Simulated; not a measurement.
# F₂H₃NSi: one molecule under many settings

Aim: run F₂H₃NSi under a spread of inputs, and see what each costs and gives.

Program: an electronic-structure code, Gaussian basis. Level of theory: the settings change from run to run. These are calculated values, not measurements.

**1. The molecule**

An earlier PBE0-D4 in a triple-zeta def2 set relaxation fixed the geometry.

7 atoms, charge 0, spin multiplicity 1.

Atoms are counted from 1 here; the program's logs count them from 0.

Bond lengths: N1–Si2 1.684 Å, N1–H5 1.006 Å, N1–H6 1.007 Å, Si2–F3 1.586 Å, Si2–F4 1.591 Å, Si2–H7 1.470 Å. Angles: Si2–N1–H5 121.4°, Si2–N1–H6 122.6°, H5–N1–H6 112.3°, N1–Si2–F3 108.1°, N1–Si2–F4 114.7°, N1–Si2–H7 110.9°, F3–Si2–F4 104.6°, F3–Si2–H7 111.4°, F4–Si2–H7 107.1°.

Coordinates:

```mol
F2H3NSi
  3D, bonds by distance, orders not assigned

  7  6  0  0  0  0  0  0  0  0999 V2000
   -0.4993    0.8993   -0.1540 N   0  0
    0.3972   -0.5093    0.0623 Si  0  0
    0.9763   -0.5032    1.5391 F   0  0
   -0.4450   -1.8553   -0.0319 F   0  0
   -0.7114    1.2503   -1.0725 H   0  0
   -1.1301    1.2539    0.5457 H   0  0
    1.4733   -0.6036   -0.9344 H   0  0
  1  2  8  0
  2  3  8  0
  2  4  8  0
  1  5  8  0
  1  6  8  0
  2  7  8  0
M  END
```

**2. BLYP/cc-pVTZ**

Set apart from the defaults: multiplicity 3, D3(BJ) dispersion, high accuracy.

File in.yaml:

```yaml
crystal:
  periodic: [false, false, false]
  atoms:
    - {symbol: N, position_ang: [-0.499292, 0.899307, -0.153994]}
    - {symbol: Si, position_ang: [0.397241, -0.509314, 0.062312]}
    - {symbol: F, position_ang: [0.976348, -0.503222, 1.539114]}
    - {symbol: F, position_ang: [-0.444964, -1.855327, -0.031935]}
    - {symbol: H, position_ang: [-0.711420, 1.250252, -1.072541]}
    - {symbol: H, position_ang: [-1.130062, 1.253869, 0.545680]}
    - {symbol: H, position_ang: [1.473349, -0.603566, -0.934436]}
basis:
  gaussian: {orbitals: cc-pVTZ}
magnetization: {spin_polarized: true, initial_magnetization: 2}
hamiltonian: {xc: {name: BLYP}, dispersion: d3bj}
accuracy: high
output: {forces: true}
```

Started as:

```console
dft run in.yaml --threads 2 --pin off --events-out ev --progress --plain --max-ram 22528MiB --backend cpu
```

The program printed:

```text
Functional definition: BLYP
  name "BLYP"
  cite "Becke, Phys. Rev. A 38, 3098 (1988) doi:10.1103/PhysRevA.38.3098"
  cite "Lee, Yang & Parr, Phys. Rev. B 37, 785 (1988) doi:10.1103/PhysRevB.37.785"
  parameter beta = 0.0042
  parameter a = 0.04918
  parameter b = 0.132
  parameter c = 0.2533
  parameter d = 0.349
  exchange = b88_x(beta = beta)
  correlation = lyp_c(a = a, b = b, c = c, d = d)
2872 factors; integrals over basis functions are off by at most 4.0e-9 eV
mean field evaluation 1: about -14834.1518 eV, gradient 6.2e1 eV
mean field evaluation 2: about -14760.2721 eV, gradient 1.2e2 eV
mean field evaluation 4: about -14840.0609 eV, gradient 4.2e1 eV
mean field evaluation 8: about -14849.9892 eV, gradient 2.9e0 eV
mean field evaluation 16: about -14850.0382 eV, gradient 5.5e-3 eV
mean field evaluation 32: about -14850.0382 eV, gradient 2.3e-8 eV
mean field -14850.03819591 eV, -545.7288379822 hartree, gradient 2.3e-8 eV, S^2 2.001977; 4 other end points of the search recorded, 0 dependent functions left out
the calculation of the forces begins
reference -14850.03824631 eV, -545.7288398346 hartree; 22, 20 occupied and 144, 146 virtual orbitals, 2872 factors
Total energy: -14850.26390400 eV, -545.7371326016 hartree
Atom 0 at    -0.499292     0.899307    -0.153994 Å, force    -0.690865     0.627320     0.067183 eV/Å
Atom 1 at     0.397241    -0.509314     0.062312 Å, force     2.821117    -3.057474    -0.565564 eV/Å
Atom 2 at     0.976348    -0.503222     1.539114 Å, force     0.489519     0.276313     0.870132 eV/Å
Atom 3 at    -0.444964    -1.855327    -0.031935 Å, force    -0.844510    -0.660342    -0.140929 eV/Å
Atom 4 at    -0.711420     1.250252    -1.072541 Å, force    -0.301828     1.286540    -2.957635 eV/Å
Atom 5 at    -1.130062     1.253869     0.545680 Å, force    -1.869490     1.563121     2.604143 eV/Å
Atom 6 at     1.473349    -0.603566    -0.934436 Å, force     0.396057    -0.035479     0.122669 eV/Å
Dipole moment:     0.232883     0.011278    -0.090624 e Å
```

It took 19 s on 2 threads of AMD EPYC 7R13, shared host; peak memory 0.77 GiB.

Largest force 4.198 eV/Å, dipole 1.20 D, ⟨S²⟩ 2.002.

**3. RPBE/def2-SVP**

This run has atoms shaken by 0.08 Å, high accuracy.

File in.yaml:

```yaml
crystal:
  periodic: [false, false, false]
  atoms:
    - {symbol: N, position_ang: [-0.501920, 0.917882, -0.182483]}
    - {symbol: Si, position_ang: [0.382134, -0.385567, 0.073831]}
    - {symbol: F, position_ang: [1.030016, -0.449588, 1.728973]}
    - {symbol: F, position_ang: [-0.459526, -1.869505, -0.004164]}
    - {symbol: H, position_ang: [-0.584872, 1.192706, -1.025994]}
    - {symbol: H, position_ang: [-1.190002, 1.357228, 0.602929]}
    - {symbol: H, position_ang: [1.562517, -0.615596, -0.986736]}
basis:
  gaussian: {orbitals: def2-SVP}
hamiltonian: {xc: {name: RPBE}}
accuracy: high
output: {forces: true}
```

The command is unchanged.

The program printed:

```text
Functional definition: RPBE
  name "RPBE"
  cite "Hammer, Hansen & Nørskov, Phys. Rev. B 59, 7413 (1999) doi:10.1103/PhysRevB.59.7413"
  cite "Perdew, Burke & Ernzerhof, Phys. Rev. Lett. 77, 3865 (1996) doi:10.1103/PhysRevLett.77.3865"
  parameter kappa = 0.804
  parameter beta = 0.06672455060314922
  exchange = rpbe_x(kappa = kappa, mu = beta*pi^2/3)
  correlation = pbe_c(beta = beta)
1575 factors; integrals over basis functions are off by at most 3.9e-9 eV
mean field evaluation 1: about -14833.8653 eV, gradient 7.2e1 eV
mean field evaluation 2: about -14811.9124 eV, gradient 1.2e2 eV
mean field evaluation 4: about -14843.2069 eV, gradient 3.6e0 eV
mean field evaluation 8: about -14843.2272 eV, gradient 1.8e-1 eV
mean field evaluation 16: about -14843.2273 eV, gradient 4.4e-6 eV
mean field -14843.22726693 eV, -545.4785409589 hartree, gradient 7.8e-8 eV, S^2 0.000000; 0 other end points of the search recorded, 0 dependent functions left out
the calculation of the forces begins
reference -14843.22726979 eV, -545.4785410641 hartree; 21, 21 occupied and 54, 54 virtual orbitals, 1575 factors
Total energy: -14843.22726979 eV, -545.4785410641 hartree
Atom 0 at    -0.501920     0.917882    -0.182483 Å, force    -3.070841     1.630471    10.039496 eV/Å
Atom 1 at     0.382134    -0.385567     0.073831 Å, force     3.937690    -6.027930     2.510662 eV/Å
Atom 2 at     1.030016    -0.449588     1.728973 Å, force    -1.179812     0.355100    -2.870610 eV/Å
Atom 3 at    -0.459526    -1.869505    -0.004164 Å, force     0.686369     1.485954     0.143816 eV/Å
Atom 4 at    -0.584872     1.192706    -1.025994 Å, force    -1.250053     3.283602    -8.189016 eV/Å
Atom 5 at    -1.190002     1.357228     0.602929 Å, force     2.037369    -1.233333    -2.663483 eV/Å
Atom 6 at     1.562517    -0.615596    -0.986736 Å, force    -1.160722     0.506137     1.029135 eV/Å
Dipole moment:    -0.309576     0.656378    -0.361916 e Å
```

Wall time 3.2 s (2 threads of AMD EPYC 7R13, shared host).

Largest force 10.624 eV/Å, dipole 3.90 D.

**4. revPBE0/cc-pVTZ-DK**

Options: multiplicity 3, atoms shaken by 0.03 Å, D4 dispersion.

File in.yaml:

```yaml
crystal:
  periodic: [false, false, false]
  atoms:
    - {symbol: N, position_ang: [-0.516006, 0.915942, -0.179230]}
    - {symbol: Si, position_ang: [0.387824, -0.483097, 0.083168]}
    - {symbol: F, position_ang: [0.986894, -0.460178, 1.490280]}
    - {symbol: F, position_ang: [-0.408314, -1.849774, -0.022240]}
    - {symbol: H, position_ang: [-0.702663, 1.287258, -1.084077]}
    - {symbol: H, position_ang: [-1.119897, 1.237037, 0.551280]}
    - {symbol: H, position_ang: [1.449755, -0.625997, -0.895385]}
basis:
  gaussian: {orbitals: cc-pVTZ-DK}
magnetization: {spin_polarized: true, initial_magnetization: 2}
hamiltonian: {xc: {name: revPBE0}, dispersion: d4}
output: {forces: true}
```

Same command.

The program printed:

```text
Functional definition: revPBE0
  name "revPBE0"
  cite "Zhang & Yang, Phys. Rev. Lett. 80, 890 (1998) doi:10.1103/PhysRevLett.80.890"
  cite "Adamo & Barone, J. Chem. Phys. 110, 6158 (1999) doi:10.1063/1.478522"
  cite "Perdew, Burke & Ernzerhof, Phys. Rev. Lett. 77, 3865 (1996) doi:10.1103/PhysRevLett.77.3865"
  parameter a = 0.25
  parameter kappa = 1.245
  parameter beta = 0.06672455060314922
  exchange = (1 - a)*pbe_x(kappa = kappa, mu = beta*pi^2/3) + a*exact_x
  correlation = pbe_c(beta = beta)
935 factors; their error is unknown
mean field evaluation 1: about -14859.3387 eV, gradient 4.4e1 eV
mean field evaluation 2: about -14848.1943 eV, gradient 6.6e1 eV
mean field evaluation 4: about -14867.5623 eV, gradient 5.9e0 eV
mean field evaluation 8: about -14867.8349 eV, gradient 2.1e-1 eV
mean field evaluation 16: about -14867.8628 eV, gradient 2.1e-3 eV
mean field -14867.86281197 eV, -546.3838805405 hartree, gradient 5.5e-5 eV, S^2 2.003129; 2 other end points of the search recorded, 0 dependent functions left out
the calculation of the forces begins
reference -14867.86284724 eV, -546.3838818366 hartree; 22, 20 occupied and 144, 146 virtual orbitals, 935 factors
Total energy: -14868.13486216 eV, -546.3938782007 hartree
Relativity: scalar
Atom 0 at    -0.516006     0.915942    -0.179230 Å, force    -0.476861     0.254659     0.367641 eV/Å
Atom 1 at     0.387824    -0.483097     0.083168 Å, force     1.924393    -3.792208    -1.610232 eV/Å
Atom 2 at     0.986894    -0.460178     1.490280 Å, force     1.071880     0.390195     2.453938 eV/Å
Atom 3 at    -0.408314    -1.849774    -0.022240 Å, force    -0.716267    -0.083666    -0.106990 eV/Å
Atom 4 at    -0.702663     1.287258    -1.084077 Å, force    -0.400588     1.592049    -3.317180 eV/Å
Atom 5 at    -1.119897     1.237037     0.551280 Å, force    -1.864079     1.447598     2.466457 eV/Å
Atom 6 at     1.449755    -0.625997    -0.895385 Å, force     0.461522     0.191371    -0.253634 eV/Å
Dipole moment:     0.242439     0.033860    -0.080613 e Å
```

Wall time 7 s (2 threads of AMD EPYC 7R13, shared host); peak memory 0.46 GiB.

Largest force 4.547 eV/Å, dipole 1.24 D, ⟨S²⟩ 2.003.

**5. wPBEh/aug-cc-pVTZ**

File in.yaml:

```yaml
crystal:
  periodic: [false, false, false]
  atoms:
    - {symbol: N, position_ang: [-0.499292, 0.899307, -0.153994]}
    - {symbol: Si, position_ang: [0.397241, -0.509314, 0.062312]}
    - {symbol: F, position_ang: [0.976348, -0.503222, 1.539114]}
    - {symbol: F, position_ang: [-0.444964, -1.855327, -0.031935]}
    - {symbol: H, position_ang: [-0.711420, 1.250252, -1.072541]}
    - {symbol: H, position_ang: [-1.130062, 1.253869, 0.545680]}
    - {symbol: H, position_ang: [1.473349, -0.603566, -0.934436]}
basis:
  gaussian: {orbitals: aug-cc-pVTZ}
hamiltonian: {xc: {name: wPBEh}}
output: {forces: true}
```

Same command.

The program printed:

```text
Functional definition: wPBEh
  name "wPBEh"
  cite "Heyd, Scuseria & Ernzerhof, J. Chem. Phys. 118, 8207 (2003) doi:10.1063/1.1564060"
  cite "Krukau, Vydrov, Izmaylov & Scuseria, J. Chem. Phys. 125, 224106 (2006) doi:10.1063/1.2404663"
  cite "Heyd & Scuseria, J. Chem. Phys. 120, 7274 (2004) doi:10.1063/1.1668634"
  cite "Ernzerhof & Perdew, J. Chem. Phys. 109, 3313 (1998) doi:10.1063/1.476928"
  cite "Perdew, Burke & Ernzerhof, Phys. Rev. Lett. 77, 3865 (1996) doi:10.1103/PhysRevLett.77.3865"
  parent pbe
  parameter a = 0.25
  parameter omega = 0.11/bohr
  exchange = wpbe_x - a*pbe_x_sr(omega) + a*exact_x_sr(omega)
  correlation = pbe_c
1173 factors; their error is unknown
89 factors; integrals over basis functions are off by at most 1.7e-6 eV
mean field evaluation 1: about -14840.0789 eV, gradient 7.4e1 eV
mean field evaluation 2: about -14827.7344 eV, gradient 1.0e2 eV
mean field evaluation 4: about -14848.7757 eV, gradient 4.6e0 eV
mean field evaluation 8: about -14848.8100 eV, gradient 4.1e-2 eV
mean field evaluation 16: about -14848.8496 eV, gradient 4.2e-5 eV
mean field -14848.84962401 eV, -545.6851587705 hartree, gradient 4.3e-5 eV, S^2 0.000000; 0 other end points of the search recorded, 0 dependent functions left out
the calculation of the forces begins
reference -14848.84967726 eV, -545.6851607277 hartree; 21, 21 occupied and 236, 236 virtual orbitals, 1173 factors
Total energy: -14848.84967726 eV, -545.6851607277 hartree
Atom 0 at    -0.499292     0.899307    -0.153994 Å, force    -0.139650     0.175816    -0.028898 eV/Å
Atom 1 at     0.397241    -0.509314     0.062312 Å, force     0.166135     0.128938    -0.262593 eV/Å
Atom 2 at     0.976348    -0.503222     1.539114 Å, force     0.115769    -0.003535     0.310572 eV/Å
Atom 3 at    -0.444964    -1.855327    -0.031935 Å, force    -0.187939    -0.286623    -0.009591 eV/Å
Atom 4 at    -0.711420     1.250252    -1.072541 Å, force     0.000626    -0.002830     0.042370 eV/Å
Atom 5 at    -1.130062     1.253869     0.545680 Å, force     0.017576    -0.005479    -0.033887 eV/Å
Atom 6 at     1.473349    -0.603566    -0.934436 Å, force     0.027483    -0.006288    -0.017974 eV/Å
Dipole moment:    -0.182842     0.403126    -0.287941 e Å
```

Run time: 8.6 s. Hardware: 2 threads of AMD EPYC 7R13, shared host; peak memory 0.76 GiB.

Largest force 0.343 eV/Å, dipole 2.54 D.

(Part 1 of 2 ends here.)
